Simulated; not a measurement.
# SiO2 (Quartz): a point defect seen from the nuclei (Gd on a Si site), part 2 of 3

Wanted: the field gradients around Gd on a Si site in SiO2 (Quartz), cell charge -1, before and after the neighbours move. The cell is a supercell built from an entry of the Crystallography Open Database (COD). Planned: a single point, then a relaxation, then a check of xc with dispersion.

DFT, PBE, plane-wave PAW, default files, scalar-relativistic, as far as a step names no other.

## Step 3: Ions relaxed

Changes to input.yaml since step 2:

```diff
@@ -59,5 +59,4 @@
     contact_densities: true
-  write_density: true
-  write_potential: true
-  elf: true
-  volumetric_format: npy
+relax:
+  f_tol: 0.03
+  max_steps: 40
```

On the command line:

```sh
> dft run input.yaml --threads 4 --pin off --max-ram 8192MiB --backend cpu --events-out ev --progress --plain --runs-dir out
```

What it wrote:

```text
[... 1 line left out ...]
Warning: RAYON_NUM_THREADS=4 ignored (pool sized by the plan → 4); use --threads N
Gd: projections on atomic orbitals take those of the free atom [Kr 4d10] 4f7 5s2 5p6 5d1 6s2, of charge +0.00 (hamiltonian.pseudopotentials.projection_atoms); the dataset's partial waves leave at most 2.5e-4 of an orbital's norm unspanned inside its sphere
Gd: output.efg is read without spin–orbit coupling, which moves field gradients at and beside such atoms by some per cent and up to a factor of two; PAW files take it under magnetization.noncollinear and magnetization.spin_orbit
Engine: dft, aarch64-unknown-linux-gnu
Pseudopotentials: kind: paw
Pseudopotential: Gd, paw, valence charge 18, recommended cutoff 420 eV (normal), Gd.paw
Pseudopotential: Si, paw, valence charge 4, recommended cutoff 420 eV (normal), Si.paw
Pseudopotential: O, paw, valence charge 6, recommended cutoff 420 eV (normal), O.paw
Functional definition: PBE
  parameter kappa = 0.804
  parameter beta = 0.06672455060314922
  exchange = pbe_x(kappa = kappa, mu = beta*pi^2/3)
  correlation = pbe_c(beta = beta)
Crystal: 36 atoms, lattice volume = 452.798 Å³
Basis set: ecut = 420 eV, 8907 PW (Γ), exchange–correlation on 144×144×100 points (8 copies of the dense FFT grid, shifted against one another)
Bands: 143, of which v1, the nominal top of the filled ones, is band 104 counted from 1 (103 counted from 0)
Symmetry: 1 space group operations
Space group: P1 (ITA 1), of the structure as read, at distance tolerance 7.7e-5 Å
Magnetic group: BNS 1.1 (UNI 1), of the structure as read, at distance tolerance 7.7e-5 Å
k-points: 19 of 36 (time reversal used)
Non-local potential: Gd, projectors of the file, l = 0: 3, l = 1: 2, l = 2: 2, l = 3: 3
Non-local potential: Si, projectors of the file, l = 0: 2, l = 1: 2, l = 2: 2
Non-local potential: O, projectors of the file, l = 0: 2, l = 1: 2, l = 2: 1
PAW form: soft (Blöchl's): semilocal exchange-correlation on the pseudo side does not see the compensation charge
PAW one-centre angular grid: Gd, 590 points (default); XC on 64 Gauss nodes
PAW one-centre angular grid: Si, 110 points (default); XC on 64 Gauss nodes
PAW one-centre angular grid: O, 110 points (default); XC on 64 Gauss nodes
Initial density: superposition of atomic densities (chi_scale 0.1, normalization cell, long waves kept (reshape's long-wave potential 0.40 eV rms))
Starting moments: Σ|m| = 7 μB on 1 of 36 sites
Initial wavefunctions: pseudopotential atomic-orbital guess
Functional: x = pbe(κ = 0.804, μ = 0.2195149727645171), c = pbe(β = 0.06672455060314922)
SCF iter   1: F=—  HF=-29985.304985 eV  |F-HF|=—  |Δ(HF+E_count)|=         —  Δρ=6.54e-2 (↑6.52e-2 ↓6.54e-2)  dr2=9.94e1  dr2_m=2.47e-1  M=7.000 μB ∫|m|=7.140 μB  β_m=0.30  ethr=3.10e-3  ⟨swp⟩=6.0  Hψ=24076  notcnv=0  defer=301
Mixer restart at iter 1: flushing history
preconditioner: auto → Resta (q_TF=auto, 2.395 Å⁻¹)  ε∞=3.1  [insulator: Δε(μ)=3.288 eV  Ē_g=16.964 eV  σ=0.010 eV  W_gap=1.00  n_scr=104 (ndim 8)  ℏωp=24.6 eV  f_vac=0.004  D(μ)=0.00/eV (n_scr^D=0)  ε∞_Penn≈3.1]
spin=Collinear: Resta preconditioning applied to the charge; magnetization (m = ρ↑ − ρ↓) channel mixes plain (no charge-response kernel on spin).
SCF iter   2: F=—  HF=-29966.051671 eV  |F-HF|=—  |Δ(HF+E_count)|=    1.93e1  Δρ=3.45e-2 (↑3.41e-2 ↓3.45e-2)  dr2=3.52e1  dr2_m=4.62e-2  M=7.000 μB ∫|m|=7.102 μB  β_m=0.47  ethr=3.10e-3  ⟨swp⟩=3.8  Hψ=10791  notcnv=0  defer=1257
SCF iter   3: F=—  HF=-29958.346645 eV  |F-HF|=—  |Δ(HF+E_count)|=    7.71e0  Δρ=1.27e-2 (↑1.24e-2 ↓1.27e-2)  dr2=2.76e0  dr2_m=1.08e-2  M=7.000 μB ∫|m|=7.068 μB  β_m=0.62  ethr=3.10e-3  ⟨swp⟩=3.8  Hψ=10735  notcnv=0  defer=1257
SCF iter   4: F=—  HF=-29958.037906 eV  |F-HF|=—  |Δ(HF+E_count)|=   3.09e-1  Δρ=4.93e-3 (↑4.93e-3 ↓4.31e-3)  dr2=4.73e-1  dr2_m=5.98e-3  M=7.000 μB ∫|m|=7.061 μB  β_m=0.62  ethr=1.33e-3  ⟨swp⟩=3.7  Hψ=9881  notcnv=0  defer=1260
SCF iter   5: F=—  HF=-29957.968688 eV  |F-HF|=—  |Δ(HF+E_count)|=   6.92e-2  Δρ=1.79e-3 (↑1.73e-3 ↓1.79e-3)  dr2=5.68e-2  dr2_m=5.11e-4  M=7.000 μB ∫|m|=7.061 μB  β_m=0.69  ethr=2.28e-4  ⟨swp⟩=4.1  Hψ=7976  notcnv=0  defer=1251
SCF iter   6: F=—  HF=-29957.974546 eV  |F-HF|=—  |Δ(HF+E_count)|=   5.86e-3  Δρ=1.25e-3 (↑1.25e-3 ↓5.72e-4)  dr2=1.24e-2  dr2_m=1.11e-3  M=7.000 μB ∫|m|=7.063 μB  β_m=0.61  ethr=2.74e-5  ⟨swp⟩=6.2  Hψ=10641  notcnv=0  defer=1253
SCF iter   7: F=—  HF=-29957.973693 eV  |F-HF|=—  |Δ(HF+E_count)|=   8.53e-4  Δρ=3.78e-4 (↑3.78e-4 ↓3.15e-4)  dr2=1.58e-3  dr2_m=6.62e-5  M=7.000 μB ∫|m|=7.062 μB  β_m=0.66  ethr=6.01e-6  ⟨swp⟩=5.0  Hψ=10319  notcnv=0  defer=1255
SCF iter   8: F=—  HF=-29957.974900 eV  |F-HF|=—  |Δ(HF+E_count)|=   1.21e-3  Δρ=1.30e-4 (↑1.30e-4 ↓1.05e-4)  dr2=2.82e-4  dr2_m=5.14e-6  M=7.000 μB ∫|m|=7.062 μB  β_m=0.81  ethr=7.63e-7  ⟨swp⟩=2.3  Hψ=10213  notcnv=0  defer=1259
SCF iter   9: F=—  HF=-29957.975156 eV  |F-HF|=—  |Δ(HF+E_count)|=   2.55e-4  Δρ=7.40e-5 (↑7.28e-5 ↓7.40e-5)  dr2=6.96e-5  dr2_m=1.19e-7  M=7.000 μB ∫|m|=7.062 μB  β_m=0.70  ethr=1.36e-7  ⟨swp⟩=2.1  Hψ=9611  notcnv=0  defer=1259
SCF iter  10: F=-29957.975151 eV  HF=-29957.975151 eV  |F-HF|=4.50e-7  |Δ(HF+E_count)|=   4.82e-6  Δρ=1.87e-5 (↑1.87e-5 ↓1.32e-5)  dr2=3.82e-6  dr2_m=3.43e-7  M=7.000 μB ∫|m|=7.062 μB  ethr=1.09e-8  ⟨swp⟩=2.0  Hψ=18184  notcnv=0
SCF 1 converged in 10 iterations: F = -29957.975151 eV  dr2 = 3.82e-6
relax step   1: F+E_penalty+E_count = -29957.97515139 eV  Δ(F+E_penalty+E_count) = +0.000e0 eV  max|allowed force component| = 1.888e1 eV/Å  Δτ_max = 0.0000 Å  (10 SCF iters, dr2 threshold 2.25e-5 eV, accepted)
[... from here on, the SCF cycles and remarks between the steps are left out, and one step in 2 is shown ...]
relax step   2: F+E_penalty+E_count = -29971.01268993 eV  Δ(F+E_penalty+E_count) = -1.304e1 eV  max|allowed force component| = 7.341e0 eV/Å  Δτ_max = 0.1948 Å  (8 SCF iters, dr2 threshold 1.00e-4 eV, accepted)
relax step   4: F+E_penalty+E_count = -29977.28705456 eV  Δ(F+E_penalty+E_count) = -1.724e0 eV  max|allowed force component| = 1.144e0 eV/Å  Δτ_max = 0.1971 Å  (6 SCF iters, dr2 threshold 1.00e-4 eV, accepted)
relax step   6: F+E_penalty+E_count = -29978.28388496 eV  Δ(F+E_penalty+E_count) = -1.579e-1 eV  max|allowed force component| = 7.431e-1 eV/Å  Δτ_max = 0.2000 Å  (7 SCF iters, dr2 threshold 5.22e-5 eV, accepted)
relax step   8: F+E_penalty+E_count = -29978.14632740 eV  Δ(F+E_penalty+E_count) = +1.539e-1 eV  max|allowed force component| = 8.670e-1 eV/Å  Δτ_max = 0.2000 Å  (7 SCF iters, dr2 threshold 1.21e-5 eV, rejected (line search))
relax step  10: F+E_penalty+E_count = -29978.34888388 eV  Δ(F+E_penalty+E_count) = -2.294e-3 eV  max|allowed force component| = 4.687e-2 eV/Å  Δτ_max = 0.0365 Å  (7 SCF iters, dr2 threshold 1.17e-6 eV, accepted)
relax step  11: F+E_penalty+E_count = -29978.34928532 eV  Δ(F+E_penalty+E_count) = -4.014e-4 eV  max|allowed force component| = 1.141e-2 eV/Å  Δτ_max = 0.0072 Å  (7 SCF iters, accepted)
NSCF: frozen V_eff on 19 k-points
[... 1 line left out ...]
SCF converged after 7 iterations
Magnetization: 7.0000 μB (107.0000 up, 100.0000 down)
Absolute magnetization: 7.0408 μB (∫|ρ↑−ρ↓|, with the PAW one-centre terms)
Spin contamination: 0.0073 ħ² per cell (⟨S²⟩ above its minimum at these occupations)
Per-site moments (μB) at R_I (Å): [(6.710955923948289, 0.8720425905532572), (3.482152968547995e-5, 0.6691359445836851), (3.701732314666565e-5, 0.6683014621843357), (2.653423481919971e-6, 0.6616468593802117), (3.4246293425496335e-6, 0.6656468866232703), (6.892961636157474e-6, 0.6695139143124219), (0.00015537042194174128, 0.6514934040583117), (0.0001958555867611262, 0.6538396108143228), (0.00027513806209192483, 0.6493446884440306), (1.3049471419628535e-5, 0.6653386094372545), (0.00015678883987271314, 0.654055384382458), (2.089246010405323e-5, 0.6666971913575974), (-3.5769538374338345e-7, 0.6687547948563252), (-6.2274097658822336e-6, 0.6699565513478606), (0.000730649281805025, 0.6798276450203251), (0.0015741361907017557, 0.6764217649536686), (0.0006828936809252277, 0.6683014621843357), (2.693060892525185e-5, 0.6616468593802117), (-0.003191363224516126, 0.654055384382458), (3.833108285428185e-5, 0.6748277907017216), (5.427906196083734e-6, 0.6676939771949099), (5.319981588621937e-5, 0.6691435935397163), (-0.0027709123726248385, 0.6514934040583117), (0.00033271203665030365, 0.6691359445836851), (-0.0014061327309903267, 0.6493446884440306), (7.070594377734331e-6, 0.6656940403492583), (0.00010524729957949031, 0.6731586260230605), (0.00011275496225079781, 0.6666971913575974), (0.0007204211895314884, 0.6693829298423034), (0.00021845254071174087, 0.6718907902820862), (0.0008120287452933028, 0.68065031216737), (8.337772561561367e-5, 0.6656468866232703), (-0.0017698952224248995, 0.6538396108143228), (0.0006468718195497578, 0.6736714315389442), (1.3426437603823264e-5, 0.6701900419472883), (1.650069424312699e-5, 0.6657514656674388)]
Free energy (F): -29978.349285 eV
Harris-Foulkes:  -29978.349285 eV  (|F-HF|=7.07e-9)
Internal energy: -29978.349285 eV  (E = F + TS)
E sigma→0 (E₀):  -29978.349285 eV
Fermi energy:    6.192578 eV
--- Per-component energies (eV) ---
[... 15 lines left out ...]
--- Forces (eV/Å), atoms counted from 1 ---
  atom   1  Gd    -0.00926065     0.00731503     0.00556495
  atom   2  Si    -0.00084500     0.00433490     0.00396434
  atom   3  Si     0.00013452    -0.00317447     0.00166262
  atom   4  Si     0.01141183     0.00082704     0.00083308
  atom   5  Si     0.00227261    -0.00089712    -0.00236739
  atom   6  Si     0.00377215    -0.00058489     0.00317469
[... 30 lines left out ...]
  max |Σ_I F_I| component: 7.65e-5 eV/Å
--- Stress (GPa, compression-positive) ---
        1.887072      -0.929214       0.216573
       -0.929215       5.682830      -0.096257
        0.216572      -0.096253       3.950853
  P = ⅓ Tr σ = 3.8403 GPa (38.403 kbar)
--- PAW observables at the nuclei: V_zz in 10²¹ V/m², potentials from the cell's mean, atoms counted from 1 ---
  atom   1  Gd V_zz =   -26.833333   η = 0.8775   by run symmetry: allowed   C_q = -824.0104 MHz
            electrostatic potential = -11770.884105 V   contact ρ = 3982660.830093 e/Å³   contact ρ_s (e/Å³): all electrons +9.156015, valence +80.599423
  atom   2  Si V_zz =    -1.399625   η = 0.7779   by run symmetry: allowed
            electrostatic potential = -1355.570655 V   contact ρ = 12801.715824 e/Å³   contact ρ_s (e/Å³): all electrons +0.002395, valence +0.002404
  atom   3  Si V_zz =    -1.035758   η = 0.9480   by run symmetry: allowed
            electrostatic potential = -1355.665299 V   contact ρ = 12801.968471 e/Å³   contact ρ_s (e/Å³): all electrons +0.002492, valence +0.002500
  atom   4  Si V_zz =    +0.403266   η = 0.9811   by run symmetry: allowed
            electrostatic potential = -1355.598726 V   contact ρ = 12801.338912 e/Å³   contact ρ_s (e/Å³): all electrons +0.000030, valence +0.000033
  atom   5  Si V_zz =    -0.941384   η = 0.3641   by run symmetry: allowed
            electrostatic potential = -1355.719726 V   contact ρ = 12801.803417 e/Å³   contact ρ_s (e/Å³): all electrons +0.000181, valence +0.000182
  atom   6  Si V_zz =    +1.061657   η = 0.7033   by run symmetry: allowed
            electrostatic potential = -1355.313921 V   contact ρ = 12801.460306 e/Å³   contact ρ_s (e/Å³): all electrons +0.000452, valence +0.000458
  atom   7  Si V_zz =    -3.293676   η = 0.4207   by run symmetry: allowed
            electrostatic potential = -1356.234152 V   contact ρ = 12802.462527 e/Å³   contact ρ_s (e/Å³): all electrons +0.008910, valence +0.009034
  atom   8  Si V_zz =    -2.066483   η = 0.5045   by run symmetry: allowed
            electrostatic potential = -1356.256317 V   contact ρ = 12802.196753 e/Å³   contact ρ_s (e/Å³): all electrons +0.012001, valence +0.012124
  atom   9  Si V_zz =    -3.258844   η = 0.3742   by run symmetry: allowed
            electrostatic potential = -1356.505995 V   contact ρ = 12802.391891 e/Å³   contact ρ_s (e/Å³): all electrons +0.020868, valence +0.020935
  atom  10  Si V_zz =    +1.056518   η = 0.2322   by run symmetry: allowed
            electrostatic potential = -1355.561922 V   contact ρ = 12801.328840 e/Å³   contact ρ_s (e/Å³): all electrons +0.000395, valence +0.000408
  atom  11  Si V_zz =    -2.142461   η = 0.5695   by run symmetry: allowed
            electrostatic potential = -1356.451018 V   contact ρ = 12802.523603 e/Å³   contact ρ_s (e/Å³): all electrons +0.013051, valence +0.013096
  atom  12  Si V_zz =    +0.715765   η = 0.4721   by run symmetry: allowed
            electrostatic potential = -1355.226747 V   contact ρ = 12801.706644 e/Å³   contact ρ_s (e/Å³): all electrons +0.000825, valence +0.000841
  atom  13  O  V_zz =    +9.488592   η = 0.3060   by run symmetry: allowed   C_q = -5.8689 MHz
            electrostatic potential = -619.906699 V   contact ρ = 2153.749231 e/Å³   contact ρ_s (e/Å³): all electrons -0.000085, valence -0.000083
  atom  14  O  V_zz =    +9.237311   η = 0.3037   by run symmetry: allowed   C_q = -5.7135 MHz
            electrostatic potential = -620.316671 V   contact ρ = 2153.895397 e/Å³   contact ρ_s (e/Å³): all electrons -0.001322, valence -0.001296
  atom  15  O  V_zz =    +8.588261   η = 0.5647   by run symmetry: allowed   C_q = -5.3120 MHz
            electrostatic potential = -619.855353 V   contact ρ = 2154.602173 e/Å³   contact ρ_s (e/Å³): all electrons +0.019502, valence +0.020215
  atom  16  O  V_zz =    +8.512094   η = 0.2626   by run symmetry: allowed   C_q = -5.2649 MHz
            electrostatic potential = -620.162885 V   contact ρ = 2154.502402 e/Å³   contact ρ_s (e/Å³): all electrons +0.027439, valence +0.029466
  atom  17  O  V_zz =    +8.411382   η = 0.4214   by run symmetry: allowed   C_q = -5.2026 MHz
            electrostatic potential = -620.145470 V   contact ρ = 2154.465981 e/Å³   contact ρ_s (e/Å³): all electrons +0.014288, valence +0.015039
  atom  18  O  V_zz =    +9.551310   η = 0.1663   by run symmetry: allowed   C_q = -5.9077 MHz
            electrostatic potential = -620.184756 V   contact ρ = 2153.359983 e/Å³   contact ρ_s (e/Å³): all electrons +0.000249, valence +0.000292
  atom  19  O  V_zz =    +3.937060   η = 0.1213   by run symmetry: allowed   C_q = -2.4352 MHz
            electrostatic potential = -621.618889 V   contact ρ = 2156.594556 e/Å³   contact ρ_s (e/Å³): all electrons -0.079511, valence -0.082920
  atom  20  O  V_zz =    +9.951720   η = 0.2492   by run symmetry: allowed   C_q = -6.1554 MHz
            electrostatic potential = -619.871045 V   contact ρ = 2153.938282 e/Å³   contact ρ_s (e/Å³): all electrons +0.000591, valence +0.000643
  atom  21  O  V_zz =    +8.611839   η = 0.3748   by run symmetry: allowed   C_q = -5.3266 MHz
            electrostatic potential = -619.958218 V   contact ρ = 2154.142049 e/Å³   contact ρ_s (e/Å³): all electrons -0.000041, valence -0.000029
  atom  22  O  V_zz =   +10.321583   η = 0.2628   by run symmetry: allowed   C_q = -6.3841 MHz
            electrostatic potential = -620.052441 V   contact ρ = 2153.558586 e/Å³   contact ρ_s (e/Å³): all electrons -0.000587, valence -0.000471
  atom  23  O  V_zz =    +4.757827   η = 0.2560   by run symmetry: allowed   C_q = -2.9428 MHz
            electrostatic potential = -621.669130 V   contact ρ = 2156.247326 e/Å³   contact ρ_s (e/Å³): all electrons -0.099069, valence -0.100884
  atom  24  O  V_zz =    +9.204382   η = 0.2504   by run symmetry: allowed   C_q = -5.6931 MHz
            electrostatic potential = -620.311086 V   contact ρ = 2154.251411 e/Å³   contact ρ_s (e/Å³): all electrons +0.002077, valence +0.002628
  atom  25  O  V_zz =    +4.211297   η = 0.4505   by run symmetry: allowed   C_q = -2.6048 MHz
            electrostatic potential = -621.901394 V   contact ρ = 2156.383664 e/Å³   contact ρ_s (e/Å³): all electrons -0.077094, valence -0.077274
  atom  26  O  V_zz =    +9.496719   η = 0.3227   by run symmetry: allowed   C_q = -5.8739 MHz
            electrostatic potential = -620.099893 V   contact ρ = 2153.698026 e/Å³   contact ρ_s (e/Å³): all electrons +0.000038, valence +0.000051
  atom  27  O  V_zz =    +8.216738   η = 0.3447   by run symmetry: allowed   C_q = -5.0822 MHz
            electrostatic potential = -620.117883 V   contact ρ = 2154.662818 e/Å³   contact ρ_s (e/Å³): all electrons +0.000267, valence +0.000452
  atom  28  O  V_zz =    +9.709581   η = 0.2447   by run symmetry: allowed   C_q = -6.0056 MHz
            electrostatic potential = -620.016455 V   contact ρ = 2153.565472 e/Å³   contact ρ_s (e/Å³): all electrons +0.000495, valence +0.000686
  atom  29  O  V_zz =    +9.723899   η = 0.2776   by run symmetry: allowed   C_q = -6.0144 MHz
            electrostatic potential = -620.056174 V   contact ρ = 2153.790647 e/Å³   contact ρ_s (e/Å³): all electrons +0.007272, valence +0.008368
  atom  30  O  V_zz =    +8.872893   η = 0.4304   by run symmetry: allowed   C_q = -5.4881 MHz
            electrostatic potential = -620.341131 V   contact ρ = 2154.244031 e/Å³   contact ρ_s (e/Å³): all electrons +0.000167, valence +0.000570
  atom  31  O  V_zz =   +10.064106   η = 0.2201   by run symmetry: allowed   C_q = -6.2249 MHz
            electrostatic potential = -619.761674 V   contact ρ = 2154.044641 e/Å³   contact ρ_s (e/Å³): all electrons +0.017298, valence +0.018209
  atom  32  O  V_zz =    +8.255349   η = 0.4493   by run symmetry: allowed   C_q = -5.1061 MHz
            electrostatic potential = -620.108932 V   contact ρ = 2154.248003 e/Å³   contact ρ_s (e/Å³): all electrons +0.000408, valence +0.000550
  atom  33  O  V_zz =    +4.315530   η = 0.2416   by run symmetry: allowed   C_q = -2.6692 MHz
            electrostatic potential = -621.802393 V   contact ρ = 2156.333343 e/Å³   contact ρ_s (e/Å³): all electrons -0.100583, valence -0.100497
  atom  34  O  V_zz =    +9.079696   η = 0.2726   by run symmetry: allowed   C_q = -5.6160 MHz
            electrostatic potential = -620.094293 V   contact ρ = 2154.399550 e/Å³   contact ρ_s (e/Å³): all electrons +0.012753, valence +0.013486
  atom  35  O  V_zz =    +9.780174   η = 0.3419   by run symmetry: allowed   C_q = -6.0492 MHz
            electrostatic potential = -619.954263 V   contact ρ = 2153.927315 e/Å³   contact ρ_s (e/Å³): all electrons +0.000218, valence +0.000238
  atom  36  O  V_zz =    +8.845277   η = 0.2752   by run symmetry: allowed   C_q = -5.4710 MHz
            electrostatic potential = -620.092630 V   contact ρ = 2154.085301 e/Å³   contact ρ_s (e/Å³): all electrons -0.000047, valence -0.000015
--- Band table (eV; the first three rows and the last of 38) ---
[... 4 lines left out ...]
--- Relaxed structure (11 steps of the walk, 10 accepted, 0 SCFs on fresh bases) ---
  F+E_penalty+E_count = -29978.34928532 eV   max|allowed force component| = 1.141e-2 eV/Å
  atoms:
[... 36 lines left out ...]
--- Löwdin populations: 36 sites ---
  site symbol       q [e]    m [muB]
[... 36 lines left out ...]
  spilling = 0.012214 (of n_electrons = 207.000000)
```

Run time: 17 min. Hardware: 4 threads of Arm Neoverse V2, shared host; peak memory 3.1 GiB.

Step by step:

```csv
step,energy change (eV),largest force component (eV/Å)
1,0.0000,18.880
2,-13.0375,7.341
3,-17.5880,2.723
4,-19.3119,1.144
5,-20.1508,0.544
6,-20.3087,0.743
7,-20.3250,0.286
8 (rejected),-20.1712,0.867
9,-20.3714,0.099
10,-20.3737,0.047
11,-20.3741,0.011
```

Largest displacement: 0.862 Å (atom 19, O); mean 0.281 Å.

The run ends with gap on the mesh 4.12 eV, largest force 0.013 eV/Å, pressure 3.8 GPa, net moment 7.00 μB.

Against step 2 (V_zz in 10²¹ V/m²; 9 of 36 rows, with the four largest changes of size):

```csv
site,atoms,"V_zz, PBE","V_zz, PBE relaxed","η, PBE","η, PBE relaxed","m, PBE (μB)","m, PBE relaxed (μB)"
Gd,1,6.69,-26.8,0.23,0.88,5.70,6.71
O33,33,5.49,4.32,0.05,0.24,0.01,0.00
O19,19,5.49,3.94,0.06,0.12,0.01,0.00
O25,25,5.62,4.21,0.06,0.45,0.01,0.00
O23,23,5.59,4.76,0.06,0.26,0.01,0.00
Si11,11,-1.68,-2.14,0.82,0.57,0.00,0.00
Si9,9,-1.66,-3.26,0.33,0.37,0.00,0.00
Si8,8,-1.56,-2.07,0.64,0.50,0.00,0.00
Si7,7,-1.73,-3.29,0.13,0.42,0.00,0.00
```

Site by site (atoms counted from 1): 12 of 36, those nearest the defect, the farthest of each element and the two largest gradients.

```csv
site,atoms,distance from the defect (Å),V_zz (10²¹ V/m²),η,C_Q (MHz),m (μB),A_iso (MHz)
Gd,1,0.00,-26.8,0.88,-824 (¹⁵⁵Gd),6.71,-35.1 (¹⁵⁷Gd)
O33,33,2.11,4.32,0.24,-2.67 (¹⁷O),0.00,1.3 (¹⁷O)
O23,23,2.13,4.76,0.26,-2.94 (¹⁷O),0.00,1.3 (¹⁷O)
O25,25,2.14,4.21,0.45,-2.60 (¹⁷O),0.00,1.0 (¹⁷O)
O19,19,2.15,3.94,0.12,-2.44 (¹⁷O),0.00,1.0 (¹⁷O)
O16,16,2.99,8.51,0.26,-5.26 (¹⁷O),0.00,-0.4 (¹⁷O)
Si11,11,3.11,-2.14,0.57,–,0.00,-0.2 (²⁹Si)
O15,15,3.12,8.59,0.56,-5.31 (¹⁷O),0.00,-0.3 (¹⁷O)
O31,31,3.23,10.06,0.22,-6.22 (¹⁷O),0.00,-0.2 (¹⁷O)
O22,22,3.83,10.32,0.26,-6.38 (¹⁷O),0.00,0.0 (¹⁷O)
Si5,5,4.94,-0.94,0.36,–,0.00,0.0 (²⁹Si)
O21,21,5.24,8.61,0.37,-5.33 (¹⁷O),0.00,0.0 (¹⁷O)
```

Direction of the V_zz axis (Cartesian unit vector):

```csv
site,atom,x,y,z
Gd,1,0.96,0.00,0.29
Si2,2,0.02,0.28,0.96
Si5,5,0.79,0.56,0.26
Si6,6,0.70,-0.64,0.30
Si7,7,0.55,0.83,-0.13
Si8,8,-0.25,0.53,0.81
Si9,9,-0.32,0.89,-0.33
Si10,10,0.30,0.84,0.46
```

The sizes of the gradients above 0.15 moved by 9 % in the median, over a factor of two at the site that moves most (small gradients counted from 0.15; Gd, 6.69 to -26.8), with a change of sign at Gd, Si5, Si2 and others.

[end of part 2 of 3]
